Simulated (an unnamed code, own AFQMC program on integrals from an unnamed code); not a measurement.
# The boron atom (doublet): AFQMC on the coupled-cluster ladder, 6-31G

How near does AFQMC come to the top of the ladder for the boron atom (doublet)?

Method: 6-31G, frozen cores; program: unnamed code, Gaussian basis, and an in-house AFQMC program on its integrals; all values are calculated.

To be run: Full CI; PBE (unrestricted); r2SCAN (unrestricted); PBE0 (unrestricted); B3LYP (unrestricted); wB97M-V (unrestricted); B2PLYP (unrestricted); CCSD(T) on UHF; Full CI; Full CI (quartet); Phaseless AFQMC, CISD trial on UHF; Phaseless AFQMC, single-determinant trial on UHF; Free-projection AFQMC, CISD trial on UHF.

### Step 1. The atom

A free atom, in its lowest state of this spin that the program finds.

1 atom, charge 0, spin multiplicity 2.

### Step 2. Full CI

Input file in.yaml:

```yaml
crystal:
  periodic: [false, false, false]
  atoms:
    - {symbol: B, position_ang: [0.000000, 0.000000, 0.000000]}
basis:
  gaussian: {orbitals: 6-31G}
magnetization: {spin_polarized: false, initial_magnetization: 1}
correlation: {method: fci, electrons: outside_noble_gas}
```

Started as:

```
> dft run in.yaml --threads 1 --pin off --events-out ev --progress --plain --max-ram 24576MiB --backend cuda --devices 0, --max-vram 18GiB
```

Standard output:

```text
Functional definition: HF
  name "HF"
  cite "Fock, Z. Phys. 61, 126 (1930) doi:10.1007/BF01340294"
  parent pbe
  exchange = exact_x
  correlation = 0
42 factors; integrals over basis functions are off by at most 2.0e-8 eV
mean field evaluation 1: about -666.9584 eV, gradient 3.8e0 eV
mean field evaluation 2: about -666.9584 eV, gradient 3.8e0 eV
mean field evaluation 4: about -667.2047 eV, gradient 3.5e-1 eV
mean field evaluation 8: about -667.2054 eV, gradient 6.2e-6 eV
mean field evaluation 16: about -667.2061 eV, gradient 9.3e-5 eV
mean field -667.20544883 eV, -24.5193479963 hartree, gradient 6.2e-6 eV, S^2 0.750000; 3 other end points of the search recorded, 0 dependent functions left out
mean field evaluation 32: about -667.2094 eV, gradient 3.8e-3 eV
1 core orbitals not correlated: weight in the atoms' cores, before any rotation towards them, 1.000 or more for the frozen orbitals, at most 0.000 for the correlated occupied ones
reference -667.20544883 eV, -24.5193479963 hartree; 2, 1 occupied and 6, 7 virtual orbitals, 42 factors
state -668.36191759 eV, -24.5618474396 hartree
Total energy: -668.36191759 eV, -24.5618474396 hartree
```

Wall time 3.4 s (1 × NVIDIA H100 80GB HBM3 with 1 thread of AMD EPYC 7R13 (Zen 3), shared host).

From the report: 32 determinants, symmetry B3u.

### Step 3. PBE (unrestricted)

Input file in.yaml:

```yaml
crystal:
  periodic: [false, false, false]
  atoms:
    - {symbol: B, position_ang: [0.000000, 0.000000, 0.000000]}
basis:
  gaussian: {orbitals: 6-31G}
magnetization: {spin_polarized: true, initial_magnetization: 1}
hamiltonian: {xc: {name: PBE}}
output: {orbitals: {seedname: orbitals}}
```

Started as:

```
> dft run in.yaml --threads 1 --pin off --events-out ev --progress --plain --max-ram 8192MiB --backend cpu
```

Standard output:

```text
Functional definition: PBE
  name "PBE"
  cite "Perdew, Burke & Ernzerhof, Phys. Rev. Lett. 77, 3865 (1996) doi:10.1103/PhysRevLett.77.3865"
  parent pbe
  parameter kappa = 0.804
  parameter beta = 0.06672455060314922
  exchange = pbe_x(kappa = kappa, mu = beta*pi^2/3)
  correlation = pbe_c(beta = beta)
34 factors; integrals over basis functions are off by at most 1.7e-4 eV
mean field evaluation 1: about -669.3585 eV, gradient 1.3e0 eV
mean field evaluation 2: about -669.3732 eV, gradient 4.8e-1 eV
mean field evaluation 4: about -669.3750 eV, gradient 8.1e-3 eV
mean field evaluation 8: about -669.3720 eV, gradient 4.9e-1 eV
mean field evaluation 16: about -669.3750 eV, gradient 1.8e-3 eV
mean field -669.37499414 eV, -24.5990773160 hartree, gradient 5.5e-6 eV, S^2 0.750056; 1 other end points of the search recorded, 0 dependent functions left out
reference -669.37501228 eV, -24.5990779825 hartree; 3, 2 occupied and 6, 7 virtual orbitals, 34 factors
Total energy: -669.37501228 eV, -24.5990779825 hartree
```

Run time: 0.15 s. Hardware: 1 thread of AMD EPYC 7R13 (Zen 3), shared host.

From the report: ⟨S²⟩ of the determinant 0.750 (pure doublet: 0.75).

### Step 4. r2SCAN (unrestricted)

in.yaml: that of step 3 with these lines changed.

```diff
@@ -7,3 +7,2 @@
 magnetization: {spin_polarized: true, initial_magnetization: 1}
-hamiltonian: {xc: {name: PBE}}
-output: {orbitals: {seedname: orbitals}}
+hamiltonian: {xc: {name: r2SCAN}}
```

The command is unchanged.

Standard output, shortened:

```text
Functional definition: r2SCAN
  name "r2SCAN"
  cite "Furness, Kaplan, Ning, Perdew & Sun, J. Phys. Chem. Lett. 11, 8208 (2020) doi:10.1021/acs.jpclett.0c02405"
  cite "Furness, Kaplan, Ning, Perdew & Sun, J. Phys. Chem. Lett. 11, 9248 (2020) doi:10.1021/acs.jpclett.0c03077"
  parent r2scan
[...]
34 factors; integrals over basis functions are off by at most 1.7e-4 eV
[...]
mean field -670.07785683 eV, -24.6249070436 hartree, gradient 3.2e-5 eV, S^2 0.750370; 6 other end points of the search recorded, 0 dependent functions left out
reference -670.07786272 eV, -24.6249072599 hartree; 3, 2 occupied and 6, 7 virtual orbitals, 34 factors
Total energy: -670.07786272 eV, -24.6249072599 hartree
```

Run time: 0.55 s. Hardware: 1 thread of AMD EPYC 7R13 (Zen 3), shared host.

From the report: ⟨S²⟩ of the determinant 0.750 (pure doublet: 0.75).

### Step 5. PBE0 (unrestricted)

in.yaml: that of step 4 with these lines changed.

```diff
@@ -7,2 +7,3 @@
 magnetization: {spin_polarized: true, initial_magnetization: 1}
-hamiltonian: {xc: {name: r2SCAN}}
+hamiltonian: {xc: {name: PBE0}}
+output: {orbitals: {seedname: orbitals}}
```

Launched as before.

Standard output:

```text
Functional definition: PBE0
  name "PBE0"
  cite "Adamo & Barone, J. Chem. Phys. 110, 6158 (1999) doi:10.1063/1.478522"
  cite "Perdew, Burke & Ernzerhof, Phys. Rev. Lett. 77, 3865 (1996) doi:10.1103/PhysRevLett.77.3865"
  parent pbe
  parameter a = 0.25
  parameter kappa = 0.804
  parameter beta = 0.06672455060314922
  exchange = (1 - a)*pbe_x(kappa = kappa, mu = beta*pi^2/3) + a*exact_x
  correlation = pbe_c(beta = beta)
34 factors; integrals over basis functions are off by at most 1.7e-4 eV
mean field evaluation 1: about -669.6024 eV, gradient 1.0e0 eV
mean field evaluation 2: about -669.6154 eV, gradient 1.5e-1 eV
mean field evaluation 4: about -669.6154 eV, gradient 1.6e-2 eV
mean field evaluation 8: about -669.6154 eV, gradient 4.3e-7 eV
mean field -669.61538640 eV, -24.6079115686 hartree, gradient 2.1e-6 eV, S^2 0.750081; 0 other end points of the search recorded, 0 dependent functions left out
reference -669.61539999 eV, -24.6079120679 hartree; 3, 2 occupied and 6, 7 virtual orbitals, 34 factors
Total energy: -669.61539999 eV, -24.6079120679 hartree
```

Run time: 0.16 s. Hardware: 1 thread of AMD EPYC 7R13 (Zen 3), shared host.

From the report: ⟨S²⟩ of the determinant 0.750 (pure doublet: 0.75).

### Step 6. B3LYP (unrestricted)

in.yaml: that of step 5 with these lines changed.

```diff
@@ -7,3 +7,2 @@
 magnetization: {spin_polarized: true, initial_magnetization: 1}
-hamiltonian: {xc: {name: PBE0}}
-output: {orbitals: {seedname: orbitals}}
+hamiltonian: {xc: {name: B3LYP}}
```

The command is unchanged.

Standard output, shortened:

```text
Functional definition: B3LYP
  name "B3LYP"
  cite "Stephens, Devlin, Chabalowski & Frisch, J. Phys. Chem. 98, 11623 (1994) doi:10.1021/j100096a001"
  cite "Becke, Phys. Rev. A 38, 3098 (1988) doi:10.1103/PhysRevA.38.3098"
  cite "Lee, Yang & Parr, Phys. Rev. B 37, 785 (1988) doi:10.1103/PhysRevB.37.785"
  cite "Vosko, Wilk & Nusair, Can. J. Phys. 58, 1200 (1980) doi:10.1139/p80-159"
[...]
34 factors; integrals over basis functions are off by at most 1.7e-4 eV
[...]
mean field -670.83711779 eV, -24.6528093690 hartree, gradient 4.5e-7 eV, S^2 0.750214; 0 other end points of the search recorded, 0 dependent functions left out
reference -670.83724813 eV, -24.6528141591 hartree; 3, 2 occupied and 6, 7 virtual orbitals, 34 factors
Total energy: -670.83724813 eV, -24.6528141591 hartree
```

Run time: 0.18 s. Hardware: 1 thread of AMD EPYC 7R13 (Zen 3), shared host.

From the report: ⟨S²⟩ of the determinant 0.750 (pure doublet: 0.75).

### Step 7. wB97M-V (unrestricted)

in.yaml: that of step 6 with these lines changed.

```diff
@@ -7,2 +7,3 @@
 magnetization: {spin_polarized: true, initial_magnetization: 1}
-hamiltonian: {xc: {name: B3LYP}}
+hamiltonian: {xc: {name: wB97M-V}}
+output: {orbitals: {seedname: orbitals}}
```

Same command.

Standard output, shortened:

```text
Functional definition: wB97M-V
  name "wB97M-V"
  cite "Mardirossian & Head-Gordon, J. Chem. Phys. 144, 214110 (2016) doi:10.1063/1.4952647"
  cite "Becke, J. Chem. Phys. 107, 8554 (1997) doi:10.1063/1.475007"
  cite "Vydrov & Van Voorhis, J. Chem. Phys. 133, 244103 (2010) doi:10.1063/1.3521275"
  # Of w^i u^j: cxij and so on, Table III.
[...]
  gx(w, u) = 1 - cx + cx01*u + cx10*w
  gss(w, u) = css00 + css04*u^4 + css10*w + css20*w^2 + css43*w^4*u^3
  gos(w, u) = cos00 + cos10*w + (cos20 + cos21*u)*w^2 + (cos60 + cos61*u)*w^6
[...]
      + integral(e_c_pw_mod_opposite_spin*gos(b97_w_opposite, b97_u_opposite)) + vv10(b, c)
34 factors; integrals over basis functions are off by at most 1.7e-4 eV
20 factors; integrals over basis functions are off by at most 8.1e-5 eV
[...]
mean field -670.41321097 eV, -24.6372310809 hartree, gradient 6.9e-7 eV, S^2 0.750216; 0 other end points of the search recorded, 0 dependent functions left out
reference -670.41323079 eV, -24.6372318090 hartree; 3, 2 occupied and 6, 7 virtual orbitals, 34 factors
Total energy: -670.41323079 eV, -24.6372318090 hartree
```

It took 0.34 s on 1 thread of AMD EPYC 7R13 (Zen 3), shared host.

From the report: ⟨S²⟩ of the determinant 0.750 (pure doublet: 0.75).

### Step 8. B2PLYP (unrestricted)

Input file in.yaml:

```yaml
crystal:
  periodic: [false, false, false]
  atoms:
    - {symbol: B, position_ang: [0.000000, 0.000000, 0.000000]}
basis:
  gaussian: {orbitals: 6-31G}
magnetization: {spin_polarized: true, initial_magnetization: 1}
hamiltonian: {xc: {name: B2PLYP}}
correlation: {electrons: outside_noble_gas}
```

Same command.

Standard output, shortened:

```text
Functional definition: B2PLYP
  name "B2PLYP"
  cite "Grimme, J. Chem. Phys. 124, 034108 (2006) doi:10.1063/1.2148954"
  cite "Becke, Phys. Rev. A 38, 3098 (1988) doi:10.1103/PhysRevA.38.3098"
  cite "Lee, Yang & Parr, Phys. Rev. B 37, 785 (1988) doi:10.1103/PhysRevB.37.785"
[...]
34 factors; integrals over basis functions are off by at most 1.7e-4 eV
[...]
mean field -669.63691395 eV, -24.6087026915 hartree, gradient 6.9e-8 eV, S^2 0.750283; 0 other end points of the search recorded, 0 dependent functions left out
1 core orbitals not correlated: weight in the atoms' cores, before any rotation towards them, 1.000 or more for the frozen orbitals, at most 0.000 for the correlated occupied ones
reference -669.63699678 eV, -24.6087057354 hartree; 2, 1 occupied and 6, 7 virtual orbitals, 34 factors
second order -0.85074728 eV of doubles, -0.00000000 eV of singles
Total energy: -669.86669855 eV, -24.6171471196 hartree
```

Wall time 0.15 s (1 thread of AMD EPYC 7R13 (Zen 3), shared host).

From the report: ⟨S²⟩ of the determinant 0.750 (pure doublet: 0.75).

### Step 9. CCSD(T) on UHF

Input file in.yaml:

```yaml
crystal:
  periodic: [false, false, false]
  atoms:
    - {symbol: B, position_ang: [0.000000, 0.000000, 0.000000]}
basis:
  gaussian: {orbitals: 6-31G}
magnetization: {spin_polarized: true, initial_magnetization: 1}
correlation: {method: ccsd_t, electrons: outside_noble_gas, hamiltonian_folder: ham}
```

Started as:

```
> dft run in.yaml --threads 1 --pin off --events-out ev --progress --plain --max-ram 24576MiB --backend cuda --devices 0, --max-vram 18GiB
```

Standard output, shortened:

```text
Functional definition: HF
  name "HF"
  cite "Fock, Z. Phys. 61, 126 (1930) doi:10.1007/BF01340294"
  parent pbe
[...]
34 factors; integrals over basis functions are off by at most 1.7e-4 eV
[...]
mean field -667.20934478 eV, -24.5194911699 hartree, gradient 7.4e-6 eV, S^2 0.750438; 6 other end points of the search recorded, 0 dependent functions left out
1 core orbitals not correlated: weight in the atoms' cores, before any rotation towards them, 1.000 or more for the frozen orbitals, at most 0.000 for the correlated occupied ones
reference -667.20934478 eV, -24.5194911699 hartree; 2, 1 occupied and 6, 7 virtual orbitals, 34 factors
second order -0.62288238 eV of doubles, -0.00000000 eV of singles
cycle   1  -0.89383814 eV  change   -2.7e-1 eV  update   6.1e-2
[...]
cycle   9  -1.13901584 eV  change   -2.3e-6 eV  update   2.2e-7
perturbative correction -0.00907734 eV, -0.0003335861 hartree
Total energy: -668.35743796 eV, -24.5616828162 hartree
```

Run time: 4.5 s. Hardware: 1 × NVIDIA H100 80GB HBM3 with 1 thread of AMD EPYC 7R13 (Zen 3), shared host.

From the report: ⟨S²⟩ of the determinant 0.750 (pure doublet: 0.75); correlation -1.1481 eV; T1 0.005; largest double amplitude 0.15.

This run also writes the integrals to the folder ham.

(Continued in part 2 of 2.)
